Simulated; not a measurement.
# Lu3TlSe5: a trial structure relaxed

The task: take a trial cell of Lu3TlSe5 to zero force and stress.

Method: DFT PBE, scalar-relativistic, plane waves, PAW.

## Step 1: The system as given

It takes space group P-62m (No. 189, hexagonal). Conventional cell: a = 7.561 Å, b = 7.561 Å, c = 4.652 Å, α = 90.00°, β = 90.00°, γ = 120.00°. Lu (site symmetry m2m) is surrounded by 1 Tl at 3.07 Å and 4 Se at 3.27 Å. Around Tl (site symmetry -62m) lie 6 Se at 2.93 Å and 3 Lu at 3.07 Å. Se (site symmetry m2m) has 2 Tl at 2.93 Å and 2 Se at 2.96 Å as nearest neighbours. Se (site symmetry -6) has 3 Se at 2.96 Å and 6 Lu at 3.27 Å as nearest neighbours.

As a file:

```xyz
9
Lattice="7.5606 0.0000 0.0000 -3.7803 6.5476 0.0000 0.0000 0.0000 4.6522" Properties=species:S:1:pos:R:3 pbc="T T T"
Lu    4.4925    0.0000    0.0000
Lu   -2.2462    3.8906    0.0000
Lu    1.5341    2.6571    0.0000
Tl    0.0000    0.0000    0.0000
Se    1.7785    0.0000    2.3261
Se   -0.8893    1.5402    2.3261
Se    2.8910    5.0074    2.3261
Se    0.0000    4.3651    2.3261
Se    3.7803    2.1825    2.3261
```

A structure generator made this guess: species swapped into a database cell of Tm3Ga5Ni (P-62m, No. 189), with Lu on the Tm sites, Se on the Ga sites and Tl on the Ni sites. Its size is a rough estimate.

## Step 2: Probe: one point on a coarse mesh

input.yaml

```yaml
crystal:
  lattice:
    - [7.5605636, 0.0, 0.0]
    - [-3.7802818, 6.54764014, 0.0]
    - [0.0, 0.0, 4.65218737]
  atoms:
    - { symbol: Lu, position: [0.5941962, 0.0, 0.0] }
    - { symbol: Lu, position: [0.0, 0.5941962, 0.0] }
    - { symbol: Lu, position: [0.4058038, 0.4058038, 0.0] }
    - { symbol: Tl, position: [0.0, 0.0, 0.0] }
    - { symbol: Se, position: [0.23523708, 0.0, 0.5] }
    - { symbol: Se, position: [0.0, 0.23523708, 0.5] }
    - { symbol: Se, position: [0.76476292, 0.76476292, 0.5] }
    - { symbol: Se, position: [0.33333333, 0.66666667, 0.5] }
    - { symbol: Se, position: [0.66666667, 0.33333333, 0.5] }
basis:
  ecutwfc: 420
kpoints:
  mp_grid: { grid: [3, 3, 4] }
hamiltonian:
  xc: pbe
scf:
  occupations: { method: gaussian, width: 0.1 }
  lower_state_search: "off"
output:
  forces: true
  stress: true
  eigenvalues: true
```

The run is started by

```bash
> dft run input.yaml --threads 1 --pin off --max-ram 2560MiB --backend cpu --events-out ev --progress --plain --runs-dir out
```

Standard output, shortened:

```text
[...]
SCF converged after 9 iterations
Free energy (F): -82988.698703 eV
[...]
E sigma→0 (E₀):  -82988.670977 eV
Entropy (-TS):   -0.055453 eV (-6.161 meV/atom)
Fermi energy:    11.955673 eV
[...]
--- Forces (eV/Å), atoms counted from 1 ---
  atom   1  Lu    -0.54180541    -0.00000000     0.00000000
  atom   2  Lu     0.27090271    -0.46921725    -0.00000000
  atom   3  Lu     0.27090271     0.46921725     0.00000000
  atom   4  Tl    -0.00000000     0.00000000    -0.00000000
  atom   5  Se     1.19171989    -0.00000000    -0.00000000
  atom   6  Se    -0.59585995     1.03205970     0.00000000
  atom   7  Se    -0.59585995    -1.03205970    -0.00000000
  atom   8  Se     0.00000000    -0.00000000    -0.00000000
[...]
--- Stress (GPa, compression-positive) ---
        1.835969      -0.000000      -0.000000
        0.000000       1.835969      -0.000000
       -0.000000      -0.000000      -8.205775
  P = ⅓ Tr σ = -1.5113 GPa (-15.113 kbar)
--- Band table (eV; the first three rows and the last of 9) ---
[...]
```

Wall time 17 s (1 thread of AMD EPYC 7R43 (Zen 3), shared host); peak memory 0.61 GiB.

The probe gives pressure -1.5 GPa, largest force 1.19 eV/Å, gap on this mesh none (metal). A guess like this is first relaxed loosely on the coarse mesh.

## Step 3: Rough relaxation on the coarse mesh

Changes to input.yaml since step 2:

```diff
@@ -28 +28,6 @@
   eigenvalues: true
+relax:
+  adjacent_minimum: "off"
+  f_tol: 0.04
+  max_steps: 70
+  cell: { stress_tol: 0.4 }
```

The run is started by

```bash
> dft run input.yaml --threads 1 --pin off --max-ram 2560MiB --backend cpu --events-out ev --progress --plain --runs-dir out
```

Standard output:

```text
Warning: RAYON_NUM_THREADS=1 ignored (pool sized by the plan → 1); use --threads N
Engine: dft, x86_64-unknown-linux-gnu
Pseudopotentials: kind: paw
Pseudopotential: Lu, paw, valence charge 25, recommended cutoff 420 eV (normal), Lu.paw
Pseudopotential: Tl, paw, valence charge 13, recommended cutoff 420 eV (normal), Tl.paw
Pseudopotential: Se, paw, valence charge 16, recommended cutoff 420 eV (normal), Se.paw
Functional definition: PBE
  parameter kappa = 0.804
  parameter beta = 0.06672455060314922
  exchange = pbe_x(kappa = kappa, mu = beta*pi^2/3)
  correlation = pbe_c(beta = beta)
Crystal: 9 atoms, lattice volume = 230.301 Å³
Basis set: ecut = 420 eV, 4491 PW (Γ), exchange–correlation on 108×108×64 points (8 copies of the dense FFT grid, shifted against one another)
Bands: 101, of which v1, the nominal top of the filled ones, is band 84 counted from 1 (83 counted from 0)
Symmetry: 12 space group operations
Space group: P-62m (ITA 189), of the structure as read, at distance tolerance 6.1e-5 Å
k-points: 9 of 36 (time reversal used)
Non-local potential: Lu, projectors of the file, l = 0: 3, l = 1: 2, l = 2: 2, l = 3: 3
Non-local potential: Tl, projectors of the file, l = 0: 2, l = 1: 2, l = 2: 2, l = 3: 1
Non-local potential: Se, projectors of the file, l = 0: 2, l = 1: 2, l = 2: 3, l = 3: 1
PAW form: soft (Blöchl's): semilocal exchange-correlation on the pseudo side does not see the compensation charge
PAW one-centre angular grid: Lu, 590 points (default); XC on 64 Gauss nodes
PAW one-centre angular grid: Tl, 590 points (default); XC on 64 Gauss nodes
PAW one-centre angular grid: Se, 590 points (default); XC on 64 Gauss nodes
Initial density: superposition of atomic densities (neutral atoms: chi_scale 0, normalization atom), corrected by the library's trained network
Initial wavefunctions: pseudopotential atomic-orbital guess
Functional: x = pbe(κ = 0.804, μ = 0.2195149727645171), c = pbe(β = 0.06672455060314922)
SCF iter   1: F=—  HF=-82988.715820 eV  |F-HF|=—  |Δ(HF+E_count)|=         —  Δρ=3.20e-3  dr2=4.49e-2  ethr=1.77e-3  ⟨swp⟩=5.4  Hψ=3415  notcnv=0
preconditioner: auto → Kerker (q_TF=auto, 2.589 Å⁻¹)  [metal: Δε(μ)=0.026 eV  Ē_g=8.719 eV  σ=0.100 eV  W_gap=0.14  n_scr=68 (ndim 8)  ℏωp=23.7 eV  f_vac=0.000  D(μ)=11.15/eV (n_scr^D=112)]
SCF iter   2: F=—  HF=-82988.702026 eV  |F-HF|=—  |Δ(HF+E_count)|=   1.38e-2  Δρ=1.85e-3  dr2=1.65e-2  ethr=2.67e-5  ⟨swp⟩=2.0  Hψ=1839  notcnv=0
SCF iter   3: F=—  HF=-82988.702416 eV  |F-HF|=—  |Δ(HF+E_count)|=   3.90e-4  Δρ=1.10e-3  dr2=4.39e-3  ethr=9.84e-6  ⟨swp⟩=2.0  Hψ=1594  notcnv=0
SCF iter   4: F=—  HF=-82988.698977 eV  |F-HF|=—  |Δ(HF+E_count)|=   3.44e-3  Δρ=4.54e-4  dr2=1.36e-3  ethr=2.61e-6  ⟨swp⟩=3.0  Hψ=2095  notcnv=0
SCF iter   5: F=—  HF=-82988.698803 eV  |F-HF|=—  |Δ(HF+E_count)|=   1.74e-4  Δρ=1.93e-4  dr2=2.19e-4  ethr=8.09e-7  ⟨swp⟩=2.0  Hψ=1488  notcnv=0  defer=6
SCF iter   6: F=—  HF=-82988.698771 eV  |F-HF|=—  |Δ(HF+E_count)|=   3.26e-5  Δρ=6.00e-5  dr2=8.07e-6  ethr=1.31e-7  ⟨swp⟩=2.0  Hψ=1190  notcnv=0  defer=6
SCF iter   7: F=—  HF=-82988.698703 eV  |F-HF|=—  |Δ(HF+E_count)|=   6.71e-5  Δρ=1.66e-5  dr2=1.37e-6  ethr=4.80e-9  ⟨swp⟩=2.9  Hψ=1630  notcnv=0  defer=6
SCF iter   8: F=—  HF=-82988.698703 eV  |F-HF|=—  |Δ(HF+E_count)|=   1.31e-7  Δρ=6.74e-6  dr2=1.27e-7  ethr=8.14e-10  ⟨swp⟩=2.3  Hψ=1596  notcnv=0  defer=6
SCF iter   9: F=-82988.698703 eV  HF=-82988.698703 eV  |F-HF|=2.23e-8  |Δ(HF+E_count)|=   2.47e-8  Δρ=2.98e-6  dr2=2.75e-8  ethr=5.95e-11  ⟨swp⟩=12.9  Hψ=5887  notcnv=0
SCF 1 converged in 9 iterations: F = -82988.698703 eV  dr2 = 2.75e-8
relax step   1: F+E_penalty+E_count = -82988.69870330 eV  Δ(F+E_penalty+E_count) = +0.000e0 eV  max|allowed force component| = 1.192e0 eV/Å  Δτ_max = 0.0000 Å  P = -1.511 GPa  Ω = 230.301 Å³  (9 SCF iters, dr2 threshold 1.00e-7 eV, accepted)
[... from here on, the SCF cycles and remarks between the steps are left out ...]
relax step   2: F+E_penalty+E_count = -82990.05462626 eV  Δ(F+E_penalty+E_count) = -1.356e0 eV  max|allowed force component| = 8.903e-1 eV/Å  Δτ_max = 0.1314 Å  P = -1.561 GPa  Ω = 224.865 Å³  energy of the carried Pulay correction = +9.973e-4 eV  (10 SCF iters, dr2 threshold 9.00e-7 eV, accepted)
relax step   3: F+E_penalty+E_count = -82991.56528020 eV  Δ(F+E_penalty+E_count) = -1.511e0 eV  max|allowed force component| = 5.423e-1 eV/Å  Δτ_max = 0.0966 Å  P = -0.996 GPa  Ω = 219.366 Å³  energy of the carried Pulay correction = +2.031e-3 eV  (10 SCF iters, dr2 threshold 9.00e-7 eV, accepted)
relax step   4: F+E_penalty+E_count = -82992.83901214 eV  Δ(F+E_penalty+E_count) = -1.274e0 eV  max|allowed force component| = 4.355e-1 eV/Å  Δτ_max = 0.0488 Å  P = -0.218 GPa  Ω = 215.094 Å³  energy of the carried Pulay correction = +2.851e-3 eV  (9 SCF iters, dr2 threshold 9.00e-7 eV, accepted)
relax step   5: F+E_penalty+E_count = -82993.73349192 eV  Δ(F+E_penalty+E_count) = -8.945e-1 eV  max|allowed force component| = 4.197e-1 eV/Å  Δτ_max = 0.0521 Å  P = +1.608 GPa  Ω = 210.980 Å³  energy of the carried Pulay correction = +3.656e-3 eV  (8 SCF iters, dr2 threshold 9.00e-7 eV, accepted)
relax step   6: F+E_penalty+E_count = -82994.39074840 eV  Δ(F+E_penalty+E_count) = -6.573e-1 eV  max|allowed force component| = 5.062e-1 eV/Å  Δτ_max = 0.1652 Å  P = +2.487 GPa  Ω = 219.221 Å³  energy of the carried Pulay correction = +2.058e-3 eV  (9 SCF iters, dr2 threshold 9.00e-7 eV, accepted)
relax step   7: F+E_penalty+E_count = -82994.83354265 eV  Δ(F+E_penalty+E_count) = -4.428e-1 eV  max|allowed force component| = 4.831e-1 eV/Å  Δτ_max = 0.1902 Å  P = +1.774 GPa  Ω = 231.265 Å³  energy of the carried Pulay correction = -1.744e-4 eV  (8 SCF iters, dr2 threshold 9.00e-7 eV, accepted)
relax step   8: F+E_penalty+E_count = -82995.18402834 eV  Δ(F+E_penalty+E_count) = -3.505e-1 eV  max|allowed force component| = 3.866e-1 eV/Å  Δτ_max = 0.1920 Å  P = -0.189 GPa  Ω = 247.675 Å³  energy of the carried Pulay correction = -3.035e-3 eV  (10 SCF iters, dr2 threshold 9.00e-7 eV, accepted)
relax step   9: F+E_penalty+E_count = -82995.10400585 eV  Δ(F+E_penalty+E_count) = +8.002e-2 eV  max|allowed force component| = 9.647e-1 eV/Å  Δτ_max = 0.1942 Å  P = +2.690 GPa  Ω = 252.638 Å³  energy of the carried Pulay correction = -3.862e-3 eV  (9 SCF iters, dr2 threshold 9.00e-7 eV, rejected (line search))
relax step  10: F+E_penalty+E_count = -82995.25900390 eV  Δ(F+E_penalty+E_count) = -7.498e-2 eV  max|allowed force component| = 1.413e-1 eV/Å  Δτ_max = 0.0961 Å  P = -0.087 GPa  Ω = 253.642 Å³  energy of the carried Pulay correction = -4.028e-3 eV  (12 SCF iters, accepted)
relax step  11: F+E_penalty+E_count = -82995.26593651 eV  Δ(F+E_penalty+E_count) = -6.933e-3 eV  max|allowed force component| = 4.128e-3 eV/Å  Δτ_max = 0.0331 Å  P = -0.024 GPa  Ω = 256.131 Å³  energy of the carried Pulay correction = -4.434e-3 eV  (8 SCF iters, dr2 threshold 9.00e-7 eV, accepted)
relax step  12: F+E_penalty+E_count = -82995.33100020 eV  Δ(F+E_penalty+E_count) = -6.506e-2 eV  max|allowed force component| = 6.476e-3 eV/Å  Δτ_max = 0.0000 Å  P = +0.421 GPa  Ω = 256.131 Å³  stress off target by 6.12e-1 GPa  SCF on the basis re-selected at this cell (its energy is not comparable with the rows above)  (9 SCF iters)
relax step  13: F+E_penalty+E_count = -82995.33574144 eV  Δ(F+E_penalty+E_count) = -4.741e-3 eV  max|allowed force component| = 6.506e-2 eV/Å  Δτ_max = 0.0271 Å  P = -0.295 GPa  Ω = 262.912 Å³  energy of the carried Pulay correction = -1.234e-3 eV  (9 SCF iters, dr2 threshold 9.00e-7 eV, accepted)
relax step  14: F+E_penalty+E_count = -82995.33908407 eV  Δ(F+E_penalty+E_count) = -3.343e-3 eV  max|allowed force component| = 3.514e-3 eV/Å  Δτ_max = 0.0008 Å  P = -0.004 GPa  Ω = 261.098 Å³  energy of the carried Pulay correction = -9.037e-4 eV  (7 SCF iters, dr2 threshold 4.92e-7 eV, accepted)
relax step  15: F+E_penalty+E_count = -82995.34004876 eV  Δ(F+E_penalty+E_count) = -9.647e-4 eV  max|allowed force component| = 3.683e-3 eV/Å  Δτ_max = 0.0000 Å  P = -0.004 GPa  Ω = 261.098 Å³  stress off target by 1.63e-2 GPa  SCF on the basis re-selected at this cell (its energy is not comparable with the rows above)  (6 SCF iters)
basis re-selected at this cell: Δ(F+E_penalty+E_count) = -9.647e-4 eV, ΔP = +0.000 GPa vs the last step (what re-selecting the basis moved, of the pressure what is left beyond the Pulay correction that the steps carried, after the strain that the cell walked since its last selection, with what the two solves' SCF thresholds leave and, on support functions, any second-order correction that the steps lacked; it is no measure of the basis error at this ecutwfc). The dense FFT grid was sized anew with the basis: this SCF ran on 64×64×25 points, the steps before it on 60×60×25, so part of this shift can come from that change (see relax.cell in the input reference). This SCF's stress stands 1.63e-2 GPa from its target on what of the cell is left free (relax.cell.stress_tol is 4.00e-1 GPa) and its largest allowed force component is 3.68e-3 eV/Å (relax.f_tol is 4.00e-2 eV/Å): within both
SCF converged after 6 iterations
Free energy (F): -82995.340049 eV
Harris-Foulkes:  -82995.340049 eV  (|F-HF|=7.29e-8)
Internal energy: -82995.340048 eV  (E = F + TS)
E sigma→0 (E₀):  -82995.340048 eV
Entropy (-TS):   -0.000001 eV (-0.000 meV/atom)
Fermi energy:    9.509235 eV
--- Per-component energies (eV) ---
  E_band       = -2170.967050
  E_kinetic    = 2176.916071
  E_local      = -37068.838819  (includes V_loc(G=0)·N_el)
  E_nonlocal   = -932.493585
  E_hartree    = 16586.386058
  E_xc         = -1407.900948
  E_vxc        = -1409.599602  (∫ρ·V_xc dr)
  E_paw        = -41838.279750  (= ΣΔE_a)
  E_vpaw       = 1890.273090  (= ΣTr[D̂ρ^β])
  E_aug_tail   = -0.002815  (compensation charges beyond the density's cutoff)
  E_ewald      = -20511.126260
  E_smearing   = -0.000001  (= −TS)
  E_closure    = -0.000000  (closes the sum)
  Σ components = -82995.340049   (vs F -82995.340049, Δ=0.00e0)
--- Forces (eV/Å), atoms counted from 1 ---
  atom   1  Lu     0.00368330     0.00000000    -0.00000000
  atom   2  Lu    -0.00184165     0.00318983    -0.00000000
  atom   3  Lu    -0.00184165    -0.00318983    -0.00000000
  atom   4  Tl    -0.00000000     0.00000000     0.00000000
  atom   5  Se    -0.00198455    -0.00000000     0.00000000
  atom   6  Se     0.00099228    -0.00171868     0.00000000
  atom   7  Se     0.00099228     0.00171868     0.00000000
  atom   8  Se    -0.00000000    -0.00000000     0.00000000
  atom   9  Se    -0.00000000     0.00000000     0.00000000
  max |Σ_I F_I| component: 3.94e-18 eV/Å
--- Stress (GPa, compression-positive) ---
        0.002728      -0.000000      -0.000000
       -0.000000       0.002728       0.000000
       -0.000000       0.000000      -0.016303
  P = ⅓ Tr σ = -0.0036 GPa (-0.036 kbar)
--- Band table (eV; the first three rows and the last of 9) ---
  k-point 0: bands = ["-47.6088", "-47.6086", "-47.6086", "-37.8672", "-37.8672", "-37.8672", "-37.8672", "-37.8495", "-37.8495", "-37.8495", "-37.8495", "-37.8414", "-37.8414", "-37.5167", "-37.5167", "-37.5167", "-37.5109", "-37.5109", "-37.5109", "-37.4867", "-37.4867", "-37.4866", "-37.4695", "-37.4695", "-37.4695", "-37.4686", "-37.4686", "-37.4686", "-18.3508", "-18.3508", "-18.3448", "-18.3088", "-18.2901", "-18.2901", "-18.1351", "-18.1335", "-18.1335", "-3.8874", "-3.1914", "-3.1914", "-3.1408", "-2.8270", "-1.4415", "-1.2596", "-1.2596", "-1.2252", "-1.2252", "3.0414", "3.6410", "3.6410", "3.6414", "3.6458", "3.6458", "3.6513", "3.6614", "3.6614", "3.6624", "3.6680", "3.6680", "3.6745", "3.6745", "3.6850", "3.6856", "3.6856", "3.6881", "3.7010", "3.7112", "3.7112", "3.7564", "4.4512", "4.4512", "6.0681", "6.0681", "7.4135", "7.4135", "7.6174", "7.6915", "7.9074", "7.9074", "8.0071", "8.0262", "8.0262", "8.1180", "8.7352", "9.8701", "11.1179", "11.1179", "11.2811", "11.2811", "11.5722", "11.7714", "12.3689", "12.3689", "12.4315", "12.4315", "12.6988", "13.2599", "13.5993", "13.5993", "14.1073", "14.1073"]
[... 3 lines left out ...]
--- Relaxed structure (13 steps of the walk, 12 accepted, 2 SCFs on fresh bases) ---
  F+E_penalty+E_count = -82995.34004876 eV   max|allowed force component| = 3.683e-3 eV/Å   (the final SCF, on the basis selected at the relaxed cell)
  cell:  # Å, volume = 261.0978 Å³
    - [9.022007702600929, -1.4352229155102132e-33, -1.573796162524992e-33]
    - [-4.511003851300464, 7.813287863591286, -1.27527046986663e-18]
    - [-9.683927045841937e-34, -9.060970127164219e-19, 3.7039590729656555]
  atoms:
    - { symbol: Lu, position: [0.47501128689253846, -1.6485076649159437e-18, 6.645577360237619e-35] }
    - { symbol: Lu, position: [-2.7755575615628914e-17, 0.4750112868925384, -3.1039010534297055e-18] }
    - { symbol: Lu, position: [0.5249887131074615, 0.5249887131074615, 3.103901053429705e-18] }
    - { symbol: Tl, position: [-1.1684193408157e-18, -1.648507664915943e-18, -2.345632075864758e-35] }
    - { symbol: Se, position: [0.264329097177199, -1.6485076649159437e-18, 0.49999999999999994] }
    - { symbol: Se, position: [2.899218064582951e-20, 0.264329097177199, 0.49999999999999994] }
    - { symbol: Se, position: [0.7356709028228009, 0.7356709028228009, 0.49999999999999994] }
    - { symbol: Se, position: [0.33333333333333326, 0.6666666666666665, 0.49999999999999994] }
    - { symbol: Se, position: [0.6666666666666665, 0.33333333333333326, 0.49999999999999994] }
```

Wall time 7.6 min (1 thread of AMD EPYC 7R43 (Zen 3), shared host); peak memory 0.68 GiB.

The steps of the relaxation:

| step | E - E(step 1) (eV/cell) | largest force component (eV/Å) | pressure (GPa) | volume (Å³) |
| --- | --- | --- | --- | --- |
| 1 | 0.0000 | 1.1917 | -1.51 | 230.30 |
| 2 | -1.3559 | 0.8903 | -1.56 | 224.86 |
| 3 | -2.8666 | 0.5423 | -1.00 | 219.37 |
| 4 | -4.1403 | 0.4355 | -0.22 | 215.09 |
| 5 | -5.0348 | 0.4197 | 1.61 | 210.98 |
| 6 | -5.6920 | 0.5062 | 2.49 | 219.22 |
| 7 | -6.1348 | 0.4831 | 1.77 | 231.27 |
| 8 | -6.4853 | 0.3866 | -0.19 | 247.68 |
| 9 | -6.4053 | 0.9647 | 2.69 | 252.64 |
| 10 | -6.5603 | 0.1413 | -0.09 | 253.64 |
| 11 | -6.5672 | 0.0041 | -0.02 | 256.13 |
| 12 | -6.6323 | 0.0065 | 0.42 | 256.13 |
| 13 | -6.6370 | 0.0651 | -0.30 | 262.91 |
| 14 | -6.6404 | 0.0035 | 0.00 | 261.10 |
| 15 | -6.6413 | 0.0037 | 0.00 | 261.10 |

Step 1 is the start. Steps 12, 15 each repeat the geometry before them on a plane-wave basis chosen anew, so the energy can jump there without any move. Step 9 was tried and not accepted.

|  | before | after | change |
| --- | --- | --- | --- |
| a (Å) | 7.561 | 9.022 | +19.3 % |
| b (Å) | 7.561 | 9.022 | +19.3 % |
| c (Å) | 4.652 | 3.704 | -20.4 % |
| volume (Å³/atom) | 25.59 | 29.01 | +13.4 % |
| shortest distance (Å) | 2.928 | 2.654 | -9.4 % |
| space group (0.01 Å) | P-62m | P-62m | same |

The run keeps the 12 symmetry operations of the start, so it could not have lowered the symmetry.

## Step 4: Coarse relaxation, continued

The end of the coarse run is made exact in the group found at a tolerance of 0.06 Å and reduced to its primitive cell.

input.yaml

```yaml
crystal:
  lattice:
    - [9.0220077026, 0.0, 0.0]
    - [-4.5110038513, 7.8132878636, 0.0]
    - [0.0, 0.0, 3.703959073]
  atoms:
    - { symbol: Lu, position: [0.4750112869, 0.0, 0.0] }
    - { symbol: Lu, position: [0.0, 0.4750112869, 0.0] }
    - { symbol: Lu, position: [0.5249887131, 0.5249887131, 0.0] }
    - { symbol: Tl, position: [0.0, 0.0, 0.0] }
    - { symbol: Se, position: [0.2643290972, 0.0, 0.5] }
    - { symbol: Se, position: [0.0, 0.2643290972, 0.5] }
    - { symbol: Se, position: [0.7356709028, 0.7356709028, 0.5] }
    - { symbol: Se, position: [0.3333333333, 0.6666666667, 0.5] }
    - { symbol: Se, position: [0.6666666667, 0.3333333333, 0.5] }
basis:
  ecutwfc: 420
kpoints:
  mp_grid: { grid: [3, 3, 6] }
hamiltonian:
  xc: pbe
scf:
  occupations: { method: gaussian, width: 0.1 }
  lower_state_search: "off"
output:
  forces: true
  stress: true
  eigenvalues: true
relax:
  adjacent_minimum: "off"
  f_tol: 0.04
  max_steps: 70
  cell: { stress_tol: 0.4 }
```

The run is started by

```bash
> dft run input.yaml --threads 1 --pin off --max-ram 2560MiB --backend cpu --events-out ev --progress --plain --runs-dir out
```

Standard output, shortened:

```text
Warning: RAYON_NUM_THREADS=1 ignored (pool sized by the plan → 1); use --threads N
[...]
Pseudopotentials: kind: paw
Pseudopotential: Lu, paw, valence charge 25, recommended cutoff 420 eV (normal), Lu.paw
Pseudopotential: Tl, paw, valence charge 13, recommended cutoff 420 eV (normal), Tl.paw
Pseudopotential: Se, paw, valence charge 16, recommended cutoff 420 eV (normal), Se.paw
Functional definition: PBE
[...]
Crystal: 9 atoms, lattice volume = 261.098 Å³
Basis set: ecut = 420 eV, 5089 PW (Γ), exchange–correlation on 128×128×50 points (8 copies of the dense FFT grid, shifted against one another)
Bands: 101, of which v1, the nominal top of the filled ones, is band 84 counted from 1 (83 counted from 0)
Symmetry: 12 space group operations
Space group: P-62m (ITA 189), of the structure as read, at distance tolerance 6.4e-5 Å
k-points: 12 of 54 (time reversal used)
[...]
  cell:  # Å, volume = 260.4255 Å³
    - [9.031616687193985, -4.5309718371238546e-35, -4.5309718371238546e-35]
    - [-4.5158083435969925, 7.821609488353446, -5.249704758907756e-19]
    - [-1.8601773351152975e-35, -2.4886695475443925e-19, 3.6865645667740283]
  atoms:
    - { symbol: Lu, position: [0.4759440912605761, -6.167283743134103e-21, 4.776879677273325e-36] }
    - { symbol: Lu, position: [-5.551115123125783e-17, 0.47594409126057596, 3.6409707749816824e-20] }
    - { symbol: Lu, position: [0.5240559087394239, 0.5240559087394238, -3.640970774981687e-20] }
    - { symbol: Tl, position: [1.8280455704036703e-20, -6.167283743134107e-21, -6.394248386901298e-37] }
    - { symbol: Se, position: [0.264689059111967, -6.167283743134102e-21, 0.5] }
    - { symbol: Se, position: [-5.550319676373024e-17, 0.2646890591119669, 0.5] }
    - { symbol: Se, position: [0.735310940888033, 0.7353109408880327, 0.5] }
    - { symbol: Se, position: [0.3333333333333332, 0.6666666666666665, 0.5] }
    - { symbol: Se, position: [0.6666666666666666, 0.3333333333333332, 0.5] }
```

Wall time 2.5 min (1 thread of AMD EPYC 7R43 (Zen 3), shared host); peak memory 0.72 GiB.

The steps of the relaxation:

| step | energy from step 1 (eV/cell) | largest force component (eV/Å) | pressure (GPa) | volume (Å³) |
| --- | --- | --- | --- | --- |
| 1 | 0.0000 | 0.0170 | -0.10 | 261.10 |
| 2 | 0.0035 | 0.0358 | 0.02 | 259.94 |
| 3 | -0.0026 | 0.0033 | -0.01 | 260.43 |
| 4 | -0.0025 | 0.0033 | -0.01 | 260.43 |

Step 1 is the start. Step 4 repeats the geometry before it on a plane-wave basis chosen anew for that cell, so its energy need not be comparable with the rows above. Step 2 was tried and not accepted.

|  | before | after | change |
| --- | --- | --- | --- |
| a (Å) | 9.022 | 9.032 | +0.1 % |
| b (Å) | 9.022 | 9.032 | +0.1 % |
| c (Å) | 3.704 | 3.687 | -0.5 % |
| volume (Å³/atom) | 29.01 | 28.94 | -0.3 % |
| shortest distance (Å) | 2.654 | 2.653 | 0.0 % |
| space group (0.01 Å) | P-62m | P-62m | same |

Forces and stress were held to the start's 12 operations: a distortion of lower symmetry was not tested.

(Continued in part 2 of 2.)
